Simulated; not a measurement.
# Hf6Si: from a guess to a relaxed structure, part 2 of 3

Where does this trial cell of Hf6Si go when cell and atoms are let free?

DFT PBE, scalar-relativistic, plane waves, PAW. Earlier steps stand in the parts before.

## Step 4: Final relaxation

The end of the coarse run is made exact in the group found at a tolerance of 0.06 Å and reduced to its primitive cell.

input.yaml

```yaml
crystal:
  lattice:
    - [6.9071476353, 0.0, 0.0]
    - [0.0, 6.9071476353, 0.0]
    - [0.0, 0.0, 6.9071476353]
  atoms:
    - { symbol: Hf, position: [0.0, 0.0, 0.7099482815] }
    - { symbol: Hf, position: [0.0, 0.0, 0.2900517185] }
    - { symbol: Hf, position: [0.0, 0.7099482815, 0.0] }
    - { symbol: Hf, position: [0.0, 0.2900517185, 0.0] }
    - { symbol: Hf, position: [0.2900517185, 0.0, 0.0] }
    - { symbol: Hf, position: [0.7099482815, 0.0, 0.0] }
    - { symbol: Si, position: [0.5, 0.5, 0.5] }
basis:
  ecutwfc: 420
kpoints:
  mp_grid: { grid: [6, 6, 6] }
hamiltonian:
  xc: pbe
scf:
  occupations: { method: gaussian, width: 0.1 }
output:
  forces: true
  stress: true
  eigenvalues: true
relax:
  adjacent_minimum: "off"
  f_tol: 0.01
  max_steps: 80
  cell: { stress_tol: 0.05 }
```

On the command line:

```
dft run input.yaml --threads 1 --pin off --max-ram 2048MiB --backend cpu --events-out ev --progress --plain --runs-dir out
```

The program printed:

```text
Warning: RAYON_NUM_THREADS=1 ignored (pool sized by the plan → 1); use --threads N
Engine: dft, aarch64-unknown-linux-gnu
Pseudopotentials: kind: paw
Pseudopotential: Hf, paw, valence charge 26, recommended cutoff 420 eV (normal), Hf.paw
Pseudopotential: Si, paw, valence charge 4, recommended cutoff 420 eV (normal), Si.paw
Functional definition: PBE
  parameter kappa = 0.804
  parameter beta = 0.06672455060314922
  exchange = pbe_x(kappa = kappa, mu = beta*pi^2/3)
  correlation = pbe_c(beta = beta)
Crystal: 7 atoms, lattice volume = 329.531 Å³
Basis set: ecut = 420 eV, 6451 PW (Γ), exchange–correlation on 96×96×96 points (8 copies of the dense FFT grid, shifted against one another)
Bands: 96, of which v1, the nominal top of the filled ones, is band 80 counted from 1 (79 counted from 0)
Symmetry: 48 space group operations
Space group: Pm-3m (ITA 221), of the structure as read, at distance tolerance 6.9e-5 Å
k-points: 20 of 216
Non-local potential: Hf, projectors of the file, l = 0: 3, l = 1: 2, l = 2: 2, l = 3: 3
Non-local potential: Si, projectors of the file, l = 0: 2, l = 1: 2, l = 2: 2
PAW form: soft (Blöchl's): semilocal exchange-correlation on the pseudo side does not see the compensation charge
PAW one-centre angular grid: Hf, 590 points (default); XC on 64 Gauss nodes
PAW one-centre angular grid: Si, 110 points (default); XC on 64 Gauss nodes
Initial density: superposition of atomic densities (neutral atoms: chi_scale 0, normalization atom), corrected by the library's trained network
Initial wavefunctions: pseudopotential atomic-orbital guess
Functional: x = pbe(κ = 0.804, μ = 0.2195149727645171), c = pbe(β = 0.06672455060314922)
SCF iter   1: F=—  HF=-94946.689893 eV  |F-HF|=—  |Δ(HF+E_count)|=         —  Δρ=8.35e-3  dr2=7.14e-1  ethr=1.77e-3  ⟨swp⟩=5.2  Hψ=5968  notcnv=0
preconditioner: auto → LDOS  [metal: Δε(μ)=0.017 eV  Ē_g=10.549 eV  σ=0.100 eV  W_gap=0.10  n_scr=80 (ndim 8)  ℏωp=21.6 eV  f_vac=0.311  D(μ)=11.83/eV (n_scr^D=80)  β→1.0]
SCF iter   2: F=—  HF=-94946.629065 eV  |F-HF|=—  |Δ(HF+E_count)|=   6.08e-2  Δρ=5.16e-3  dr2=2.04e-1  ethr=4.46e-4  ⟨swp⟩=2.5  Hψ=3590  notcnv=0  defer=140
SCF iter   3: F=—  HF=-94946.602518 eV  |F-HF|=—  |Δ(HF+E_count)|=   2.65e-2  Δρ=2.21e-3  dr2=4.87e-2  ethr=1.27e-4  ⟨swp⟩=2.2  Hψ=3446  notcnv=0  defer=140
SCF iter   4: F=—  HF=-94946.593718 eV  |F-HF|=—  |Δ(HF+E_count)|=   8.80e-3  Δρ=6.81e-4  dr2=5.52e-3  ethr=3.04e-5  ⟨swp⟩=2.0  Hψ=3148  notcnv=0  defer=140
SCF iter   5: F=—  HF=-94946.593244 eV  |F-HF|=—  |Δ(HF+E_count)|=   4.74e-4  Δρ=1.81e-4  dr2=3.56e-4  ethr=3.45e-6  ⟨swp⟩=2.0  Hψ=2022  notcnv=0  defer=140
SCF iter   6: F=—  HF=-94946.593291 eV  |F-HF|=—  |Δ(HF+E_count)|=   4.63e-5  Δρ=7.96e-5  dr2=4.73e-5  ethr=2.23e-7  ⟨swp⟩=2.0  Hψ=2906  notcnv=0  defer=140
SCF iter   7: F=—  HF=-94946.593860 eV  |F-HF|=—  |Δ(HF+E_count)|=   5.69e-4  Δρ=2.94e-5  dr2=7.14e-6  ethr=2.96e-8  ⟨swp⟩=2.0  Hψ=3047  notcnv=0  defer=140
SCF iter   8: F=—  HF=-94946.593862 eV  |F-HF|=—  |Δ(HF+E_count)|=   2.15e-6  Δρ=7.94e-6  dr2=4.34e-7  ethr=4.46e-9  ⟨swp⟩=2.0  Hψ=2071  notcnv=0  defer=140
SCF iter   9: F=-94946.593862 eV  HF=-94946.593862 eV  |F-HF|=1.02e-8  |Δ(HF+E_count)|=   1.31e-7  Δρ=1.62e-6  dr2=9.50e-9  ethr=6.25e-11  ⟨swp⟩=10.6  Hψ=8228  notcnv=0
SCF 1 converged in 9 iterations: F = -94946.593862 eV  dr2 = 9.50e-9
relax step   1: F+E_penalty+E_count = -94946.59386198 eV  Δ(F+E_penalty+E_count) = +0.000e0 eV  max|allowed force component| = 6.792e-3 eV/Å  Δτ_max = 0.0000 Å  P = +0.354 GPa  Ω = 329.531 Å³  (9 SCF iters, dr2 threshold 1.00e-7 eV, accepted)
Crystal: 7 atoms, lattice volume = 333.982 Å³
Basis set: ecut = 420 eV, 6619 PW (Γ), exchange–correlation on 96×96×96 points (8 copies of the dense FFT grid, shifted against one another)
Initial density: handed on by an earlier stage of this run
Initial wavefunctions: those handed on with the density
iter 1 solved again at ethr=4.13e-5 eV; its pass at ethr=3.10e-3 eV (dr2=6.60e-2 eV) is discarded
SCF iter   1: F=—  HF=-94946.604025 eV  |F-HF|=—  |Δ(HF+E_count)|=         —  Δρ=1.56e-3  dr2=6.53e-2  ethr=4.13e-5  ⟨swp⟩=2.3  Hψ=8075  notcnv=0
preconditioner: auto → LDOS  [metal: Δε(μ)=0.012 eV  Ē_g=10.596 eV  σ=0.100 eV  W_gap=0.07  n_scr=80 (ndim 8)  ℏωp=21.5 eV  f_vac=0.328  D(μ)=11.73/eV (n_scr^D=80)  β→1.0]
SCF iter   2: F=—  HF=-94946.599310 eV  |F-HF|=—  |Δ(HF+E_count)|=   4.71e-3  Δρ=5.52e-4  dr2=2.45e-3  ethr=4.08e-5  ⟨swp⟩=2.0  Hψ=2063  notcnv=0
SCF iter   3: F=—  HF=-94946.599372 eV  |F-HF|=—  |Δ(HF+E_count)|=   6.15e-5  Δρ=4.50e-4  dr2=2.26e-3  ethr=1.53e-6  ⟨swp⟩=2.0  Hψ=3408  notcnv=0
SCF iter   4: F=—  HF=-94946.598953 eV  |F-HF|=—  |Δ(HF+E_count)|=   4.19e-4  Δρ=9.48e-5  dr2=1.38e-4  ethr=1.41e-6  ⟨swp⟩=2.0  Hψ=3125  notcnv=0
SCF iter   5: F=—  HF=-94946.599560 eV  |F-HF|=—  |Δ(HF+E_count)|=   6.07e-4  Δρ=1.66e-5  dr2=2.71e-6  ethr=8.63e-8  ⟨swp⟩=2.0  Hψ=2858  notcnv=0
SCF iter   6: F=—  HF=-94946.599561 eV  |F-HF|=—  |Δ(HF+E_count)|=   1.45e-6  Δρ=1.52e-5  dr2=1.44e-6  ethr=1.96e-10  ⟨swp⟩=7.0  Hψ=8972  notcnv=0
SCF iter   7: F=-94946.599560 eV  HF=-94946.599560 eV  |F-HF|=1.09e-7  |Δ(HF+E_count)|=   5.70e-7  Δρ=5.59e-6  dr2=1.99e-7  ethr=1.96e-10  ⟨swp⟩=3.0  Hψ=8092  notcnv=0
SCF 2 converged in 7 iterations: F = -94946.599560 eV  dr2 = 1.99e-7
relax step   2: F+E_penalty+E_count = -94946.59956030 eV  Δ(F+E_penalty+E_count) = -5.698e-3 eV  max|allowed force component| = 6.725e-2 eV/Å  Δτ_max = 0.0029 Å  P = +0.058 GPa  Ω = 333.982 Å³  energy of the carried Pulay correction = -5.214e-4 eV  (7 SCF iters, dr2 threshold 3.14e-7 eV, accepted)
Crystal: 7 atoms, lattice volume = 337.720 Å³
iter 1 solved again at ethr=1.10e-5 eV; its pass at ethr=3.10e-3 eV (dr2=1.76e-2 eV) is discarded
SCF iter   1: F=—  HF=-94946.602218 eV  |F-HF|=—  |Δ(HF+E_count)|=         —  Δρ=1.16e-3  dr2=1.75e-2  ethr=1.10e-5  ⟨swp⟩=2.0  Hψ=7981  notcnv=0
preconditioner: auto → LDOS  [metal: Δε(μ)=0.015 eV  Ē_g=10.603 eV  σ=0.100 eV  W_gap=0.08  n_scr=80 (ndim 8)  ℏωp=21.4 eV  f_vac=0.333  D(μ)=11.60/eV (n_scr^D=80)  β→1.0]
SCF iter   2: F=—  HF=-94946.600636 eV  |F-HF|=—  |Δ(HF+E_count)|=   1.58e-3  Δρ=4.94e-4  dr2=1.77e-3  ethr=1.09e-5  ⟨swp⟩=2.1  Hψ=2303  notcnv=0
SCF iter   3: F=—  HF=-94946.600498 eV  |F-HF|=—  |Δ(HF+E_count)|=   1.38e-4  Δρ=2.63e-4  dr2=5.43e-4  ethr=1.11e-6  ⟨swp⟩=2.0  Hψ=3400  notcnv=0
SCF iter   4: F=—  HF=-94946.600299 eV  |F-HF|=—  |Δ(HF+E_count)|=   1.99e-4  Δρ=9.65e-5  dr2=7.68e-5  ethr=3.40e-7  ⟨swp⟩=2.0  Hψ=3196  notcnv=0
SCF iter   5: F=—  HF=-94946.600909 eV  |F-HF|=—  |Δ(HF+E_count)|=   6.10e-4  Δρ=2.75e-5  dr2=4.64e-6  ethr=4.80e-8  ⟨swp⟩=2.1  Hψ=2576  notcnv=0
SCF iter   6: F=—  HF=-94946.600908 eV  |F-HF|=—  |Δ(HF+E_count)|=   6.33e-7  Δρ=9.22e-6  dr2=6.02e-7  ethr=2.90e-9  ⟨swp⟩=2.0  Hψ=3550  notcnv=0
SCF iter   7: F=-94946.600908 eV  HF=-94946.600908 eV  |F-HF|=1.19e-8  |Δ(HF+E_count)|=   3.16e-8  Δρ=3.01e-6  dr2=4.64e-8  ethr=1.77e-10  ⟨swp⟩=5.3  Hψ=7672  notcnv=0
SCF 3 converged in 7 iterations: F = -94946.600908 eV  dr2 = 4.64e-8
relax step   3: F+E_penalty+E_count = -94946.60090809 eV  Δ(F+E_penalty+E_count) = -1.348e-3 eV  max|allowed force component| = 4.009e-2 eV/Å  Δτ_max = 0.0090 Å  P = +0.034 GPa  Ω = 337.720 Å³  energy of the carried Pulay correction = -9.538e-4 eV  (7 SCF iters, dr2 threshold 2.83e-7 eV, accepted)
Crystal: 7 atoms, lattice volume = 337.355 Å³
iter 1 solved again at ethr=2.45e-7 eV; its pass at ethr=3.10e-3 eV (dr2=3.93e-4 eV) is discarded
SCF iter   1: F=—  HF=-94946.600690 eV  |F-HF|=—  |Δ(HF+E_count)|=         —  Δρ=2.35e-4  dr2=4.04e-4  ethr=2.45e-7  ⟨swp⟩=2.0  Hψ=7708  notcnv=0
preconditioner: auto → LDOS  [metal: Δε(μ)=0.022 eV  Ē_g=10.600 eV  σ=0.100 eV  W_gap=0.13  n_scr=80 (ndim 8)  ℏωp=21.4 eV  f_vac=0.333  D(μ)=11.53/eV (n_scr^D=80)  β→1.0]
SCF iter   2: F=—  HF=-94946.600675 eV  |F-HF|=—  |Δ(HF+E_count)|=   1.58e-5  Δρ=1.61e-4  dr2=2.90e-4  ethr=2.45e-7  ⟨swp⟩=2.0  Hψ=3403  notcnv=0
SCF iter   3: F=—  HF=-94946.600617 eV  |F-HF|=—  |Δ(HF+E_count)|=   5.81e-5  Δρ=4.46e-5  dr2=1.55e-5  ethr=1.81e-7  ⟨swp⟩=2.0  Hψ=3250  notcnv=0
SCF iter   4: F=—  HF=-94946.601160 eV  |F-HF|=—  |Δ(HF+E_count)|=   5.44e-4  Δρ=1.30e-5  dr2=1.18e-6  ethr=9.68e-9  ⟨swp⟩=2.0  Hψ=3201  notcnv=0
SCF iter   5: F=—  HF=-94946.601160 eV  |F-HF|=—  |Δ(HF+E_count)|=   1.56e-7  Δρ=4.74e-6  dr2=1.18e-7  ethr=7.35e-10  ⟨swp⟩=2.0  Hψ=3236  notcnv=0
SCF iter   6: F=-94946.601160 eV  HF=-94946.601160 eV  |F-HF|=1.56e-8  |Δ(HF+E_count)|=   5.78e-8  Δρ=2.29e-6  dr2=1.84e-8  ethr=6.28e-11  ⟨swp⟩=4.0  Hψ=6822  notcnv=0
SCF 4 converged in 6 iterations: F = -94946.601160 eV  dr2 = 1.84e-8
relax step   4: F+E_penalty+E_count = -94946.60116030 eV  Δ(F+E_penalty+E_count) = -2.522e-4 eV  max|allowed force component| = 7.971e-4 eV/Å  Δτ_max = 0.0021 Å  P = -0.003 GPa  Ω = 337.355 Å³  energy of the carried Pulay correction = -9.118e-4 eV  (6 SCF iters, dr2 threshold 1.00e-7 eV, accepted)
Initial wavefunctions: pseudopotential atomic-orbital guess (no wavefunctions were taken with the density)
iter 1 solved again at ethr=1.13e-7 eV; its pass at ethr=3.10e-3 eV (dr2=1.81e-4 eV) is discarded
SCF iter   1: F=—  HF=-94946.601520 eV  |F-HF|=—  |Δ(HF+E_count)|=         —  Δρ=2.41e-5  dr2=3.44e-7  ethr=1.13e-7  ⟨swp⟩=3.6  Hψ=11532  notcnv=0
preconditioner: auto → LDOS  [metal: Δε(μ)=0.022 eV  Ē_g=10.604 eV  σ=0.100 eV  W_gap=0.12  n_scr=80 (ndim 8)  ℏωp=21.4 eV  f_vac=0.332  D(μ)=11.53/eV (n_scr^D=80)  β→1.0]
SCF iter   2: F=—  HF=-94946.602071 eV  |F-HF|=—  |Δ(HF+E_count)|=   5.51e-4  Δρ=1.74e-5  dr2=9.58e-7  ethr=2.15e-10  ⟨swp⟩=3.1  Hψ=4830  notcnv=0
SCF iter   3: F=—  HF=-94946.602070 eV  |F-HF|=—  |Δ(HF+E_count)|=   1.54e-6  Δρ=3.96e-6  dr2=5.83e-8  ethr=2.15e-10  ⟨swp⟩=3.1  Hψ=3942  notcnv=0
SCF iter   4: F=—  HF=-94946.602070 eV  |F-HF|=—  |Δ(HF+E_count)|=   3.11e-8  Δρ=7.63e-7  dr2=5.30e-9  ethr=3.64e-11  ⟨swp⟩=2.0  Hψ=3529  notcnv=0
SCF iter   5: F=—  HF=-94946.602070 eV  |F-HF|=—  |Δ(HF+E_count)|=  4.07e-10  Δρ=3.93e-7  dr2=1.19e-9  ethr=3.31e-12  ⟨swp⟩=2.0  Hψ=3406  notcnv=0
SCF iter   6: F=—  HF=-94946.602070 eV  |F-HF|=—  |Δ(HF+E_count)|=  1.16e-10  Δρ=1.82e-7  dr2=2.31e-10  ethr=1.00e-12  ⟨swp⟩=1.6  Hψ=1960  notcnv=0
SCF iter   7: F=-94946.602070 eV  HF=-94946.602070 eV  |F-HF|=2.91e-11  |Δ(HF+E_count)|=    0.00e0  Δρ=6.51e-8  dr2=3.04e-11  ethr=1.00e-12  ⟨swp⟩=4.4  Hψ=6950  notcnv=0
SCF 5 converged in 7 iterations: F = -94946.602070 eV  dr2 = 3.04e-11
relax step   5: F+E_penalty+E_count = -94946.60206965 eV  Δ(F+E_penalty+E_count) = -9.094e-4 eV  max|allowed force component| = 1.338e-3 eV/Å  Δτ_max = 0.0000 Å  P = -0.003 GPa  Ω = 337.355 Å³  stress off target by 3.00e-3 GPa  SCF on the basis re-selected at this cell (its energy is not comparable with the rows above)  (7 SCF iters)
basis re-selected at this cell: Δ(F+E_penalty+E_count) = -9.094e-4 eV, ΔP = -0.000 GPa vs the last step (what re-selecting the basis moved, of the pressure what is left beyond the Pulay correction that the steps carried, after the strain that the cell walked since its last selection, with what the two solves' SCF thresholds leave and, on support functions, any second-order correction that the steps lacked; it is no measure of the basis error at this ecutwfc). This SCF's stress stands 3.00e-3 GPa from its target on what of the cell is left free (relax.cell.stress_tol is 5.00e-2 GPa) and its largest allowed force component is 1.34e-3 eV/Å (relax.f_tol is 1.00e-2 eV/Å): within both
SCF converged after 7 iterations
Free energy (F): -94946.602070 eV
Harris-Foulkes:  -94946.602070 eV  (|F-HF|=2.91e-11)
Internal energy: -94946.544442 eV  (E = F + TS)
E sigma→0 (E₀):  -94946.573256 eV
Entropy (-TS):   -0.057627 eV (-8.232 meV/atom)
Fermi energy:    6.060354 eV
--- Per-component energies (eV) ---
  E_band       = -1901.951684
  E_kinetic    = 2591.271728
  E_local      = -60736.880241  (includes V_loc(G=0)·N_el)
  E_nonlocal   = -7437.679002
  E_hartree    = 28398.920338
  E_xc         = -1847.444636
  E_vxc        = -1631.377987  (∫ρ·V_xc dr)
  E_paw        = -42083.568334  (= ΣΔE_a)
  E_vpaw       = 8514.872435  (= ΣTr[D̂ρ^β])
  E_aug_tail   = 0.000001  (compensation charges beyond the density's cutoff)
  E_ewald      = -13831.164297
  E_smearing   = -0.057627  (= −TS)
  E_closure    = -0.000000  (closes the sum)
  Σ components = -94946.602070   (vs F -94946.602070, Δ=0.00e0)
--- Forces (eV/Å), atoms counted from 1 ---
  atom   1  Hf    -0.00000000     0.00000000     0.00133800
  atom   2  Hf     0.00000000    -0.00000000    -0.00133800
  atom   3  Hf    -0.00000000     0.00133800     0.00000000
  atom   4  Hf     0.00000000    -0.00133800    -0.00000000
  atom   5  Hf    -0.00133800     0.00000000     0.00000000
  atom   6  Hf     0.00133800    -0.00000000    -0.00000000
  atom   7  Si    -0.00000000     0.00000000    -0.00000000
  max |Σ_I F_I| component: 1.67e-17 eV/Å
--- Stress (GPa, compression-positive) ---
       -0.002999      -0.000000      -0.000000
       -0.000000      -0.002999       0.000000
       -0.000000       0.000000      -0.002999
  P = ⅓ Tr σ = -0.0030 GPa (-0.030 kbar)
--- Band table (eV; the first three rows and the last of 20) ---
  k-point 0: bands = ["-55.8001", "-55.6951", "-55.6951", "-55.6951", "-55.6831", "-55.6831", "-25.2350", "-24.7293", "-24.7293", "-24.7293", "-24.6965", "-24.6965", "-24.6965", "-24.3787", "-24.3787", "-24.3787", "-24.3434", "-24.3434", "-24.0902", "-24.0902", "-24.0902", "-23.9786", "-23.9786", "-23.9786", "-5.7651", "-5.7376", "-5.7376", "-5.7376", "-5.7358", "-5.7358", "-5.7323", "-5.7323", "-5.7323", "-5.7219", "-5.7202", "-5.7202", "-5.7202", "-5.7146", "-5.7146", "-5.7146", "-5.7133", "-5.7133", "-5.7133", "-5.6998", "-5.6998", "-5.6998", "-5.6996", "-5.6996", "-5.6996", "-5.6864", "-5.6864", "-5.6700", "-5.6700", "-5.6700", "-5.6697", "-5.6697", "-5.6697", "-5.6621", "-5.6621", "-5.6621", "-5.6489", "-5.6489", "-5.6433", "-5.6384", "-5.6384", "-5.6384", "-0.3290", "1.0686", "3.9745", "4.6125", "4.6125", "4.6125", "4.7472", "4.7472", "5.6616", "5.7715", "5.7715", "5.7715", "5.7950", "5.7950", "5.7950", "6.5604", "6.5604", "7.0052", "7.0052", "7.0052", "7.1864", "7.1864", "7.1864", "7.7012", "7.7012", "7.7012", "8.4302", "8.4302", "8.4302", "8.7246"]
  k-point 1: bands = ["-55.7984", "-55.7049", "-55.6951", "-55.6951", "-55.6831", "-55.6750", "-25.2170", "-24.7727", "-24.7281", "-24.7281", "-24.7000", "-24.7000", "-24.6965", "-24.3787", "-24.3728", "-24.3728", "-24.3434", "-24.3108", "-24.0960", "-24.0960", "-24.0902", "-23.9860", "-23.9763", "-23.9763", "-5.7634", "-5.7389", "-5.7389", "-5.7374", "-5.7356", "-5.7351", "-5.7319", "-5.7316", "-5.7316", "-5.7226", "-5.7209", "-5.7205", "-5.7205", "-5.7182", "-5.7182", "-5.7146", "-5.7133", "-5.7103", "-5.7103", "-5.6998", "-5.6998", "-5.6998", "-5.6996", "-5.6968", "-5.6968", "-5.6933", "-5.6861", "-5.6706", "-5.6706", "-5.6695", "-5.6695", "-5.6686", "-5.6657", "-5.6633", "-5.6611", "-5.6611", "-5.6499", "-5.6489", "-5.6424", "-5.6403", "-5.6403", "-5.6384", "-0.3209", "1.1447", "4.0031", "4.0729", "4.6421", "4.6421", "4.7896", "5.1446", "5.5954", "5.6930", "5.6930", "5.8215", "5.8215", "5.8349", "5.8504", "6.5780", "6.6175", "6.9494", "6.9494", "6.9823", "6.9892", "7.2458", "7.2458", "7.5237", "7.6504", "7.6504", "8.5280", "8.6171", "8.6171", "8.6567"]
  k-point 2: bands = ["-55.7947", "-55.7168", "-55.6951", "-55.6951", "-55.6831", "-55.6668", "-25.1715", "-24.8586", "-24.7243", "-24.7243", "-24.7082", "-24.7082", "-24.6965", "-24.3787", "-24.3609", "-24.3609", "-24.3434", "-24.2532", "-24.1077", "-24.1077", "-24.0902", "-24.0036", "-23.9722", "-23.9722", "-5.7596", "-5.7411", "-5.7411", "-5.7369", "-5.7352", "-5.7334", "-5.7306", "-5.7306", "-5.7300", "-5.7239", "-5.7227", "-5.7223", "-5.7223", "-5.7194", "-5.7194", "-5.7147", "-5.7132", "-5.7089", "-5.7089", "-5.7050", "-5.7000", "-5.7000", "-5.7000", "-5.6996", "-5.6910", "-5.6910", "-5.6854", "-5.6716", "-5.6716", "-5.6694", "-5.6694", "-5.6654", "-5.6653", "-5.6610", "-5.6579", "-5.6579", "-5.6525", "-5.6489", "-5.6454", "-5.6454", "-5.6408", "-5.6384", "-0.3052", "1.3275", "3.5170", "4.0768", "4.7135", "4.7135", "4.8834", "5.3982", "5.5104", "5.5104", "5.5142", "5.8662", "5.9104", "5.9447", "5.9447", "6.6403", "6.6900", "6.7137", "6.7137", "6.7843", "6.9563", "7.1665", "7.4449", "7.4449", "7.6264", "7.6264", "8.4068", "8.7747", "8.9629", "8.9629"]
  k-point 19: bands = ["-55.7738", "-55.7219", "-55.7219", "-55.7219", "-55.6561", "-55.6561", "-24.8910", "-24.8910", "-24.8910", "-24.8440", "-24.7409", "-24.7409", "-24.7409", "-24.3317", "-24.3317", "-24.3317", "-24.1959", "-24.1959", "-24.1959", "-24.1390", "-24.1390", "-24.1390", "-23.9025", "-23.9025", "-5.7472", "-5.7472", "-5.7472", "-5.7318", "-5.7318", "-5.7318", "-5.7294", "-5.7273", "-5.7273", "-5.7273", "-5.7266", "-5.7216", "-5.7216", "-5.7216", "-5.7205", "-5.7205", "-5.7120", "-5.7120", "-5.7120", "-5.7008", "-5.7008", "-5.7008", "-5.6895", "-5.6895", "-5.6895", "-5.6891", "-5.6891", "-5.6891", "-5.6692", "-5.6692", "-5.6692", "-5.6650", "-5.6650", "-5.6650", "-5.6574", "-5.6574", "-5.6492", "-5.6492", "-5.6492", "-5.6487", "-5.6487", "-5.6346", "-0.2817", "2.8587", "3.3693", "3.3693", "3.3693", "4.8248", "5.0108", "5.0108", "5.0108", "5.2182", "5.7780", "5.7780", "5.7780", "6.2407", "6.2407", "6.6761", "6.6761", "6.6761", "7.1154", "7.1154", "7.1154", "7.7345", "7.7345", "7.7345", "7.7930", "7.7930", "7.7930", "8.0288", "8.0288", "8.0288"]
--- Relaxed structure (4 steps of the walk, 4 accepted, 1 SCFs on fresh bases) ---
  F+E_penalty+E_count = -94946.60206965 eV   max|allowed force component| = 1.338e-3 eV/Å   (the final SCF, on the basis selected at the relaxed cell)
  cell:  # Å, volume = 337.3550 Å³
    - [6.961386112364396, 5.938283995193977e-34, -3.209883240645393e-34]
    - [3.530871564709932e-34, 6.961386112364396, 0.0]
    - [-4.49383653690355e-34, -3.209883240645393e-35, 6.961386112364396]
  atoms:
    - { symbol: Hf, position: [4.48480422943961e-20, 1.1660490996542998e-19, 0.7113666309788702] }
    - { symbol: Hf, position: [4.4848042294396055e-20, 1.1660490996543e-19, 0.2886333690211298] }
    - { symbol: Hf, position: [4.484804229439595e-20, 0.7113666309788702, 2.690882537663767e-20] }
    - { symbol: Hf, position: [4.484804229439625e-20, 0.2886333690211298, 2.6908825376637717e-20] }
    - { symbol: Hf, position: [0.2886333690211298, 1.1660490996542988e-19, 2.6908825376637662e-20] }
    - { symbol: Hf, position: [0.7113666309788702, 1.1660490996542998e-19, 2.6908825376637692e-20] }
    - { symbol: Si, position: [0.5, 0.5, 0.5] }
```

Wall time 3.3 min (1 thread of Arm Neoverse V1, shared host); peak memory 0.81 GiB.

Relaxation path:

```
step  energy from step 1 (eV/cell)  largest force component (eV/Å)  pressure (GPa)  volume (Å³)
   1                        0.0000                          0.0068            0.35       329.53
   2                       -0.0057                          0.0673            0.06       333.98
   3                       -0.0070                          0.0401            0.03       337.72
   4                       -0.0073                          0.0008            0.00       337.35
   5                       -0.0082                          0.0013            0.00       337.35
```

Step 1 is the start. Step 5 repeats the geometry before it on a plane-wave basis chosen anew for that cell, so its energy need not be comparable with the rows above.

|  | before | after | change |
| --- | --- | --- | --- |
| a (Å) | 6.907 | 6.961 | +0.8 % |
| b (Å) | 6.907 | 6.961 | +0.8 % |
| c (Å) | 6.907 | 6.961 | +0.8 % |
| volume (Å³/atom) | 47.08 | 48.19 | +2.4 % |
| shortest distance (Å) | 2.833 | 2.842 | +0.3 % |
| space group (0.01 Å) | Pm-3m | Pm-3m | same |

The run keeps the 48 symmetry operations of the start, so it could not have lowered the symmetry.

[end of part 2 of 3]
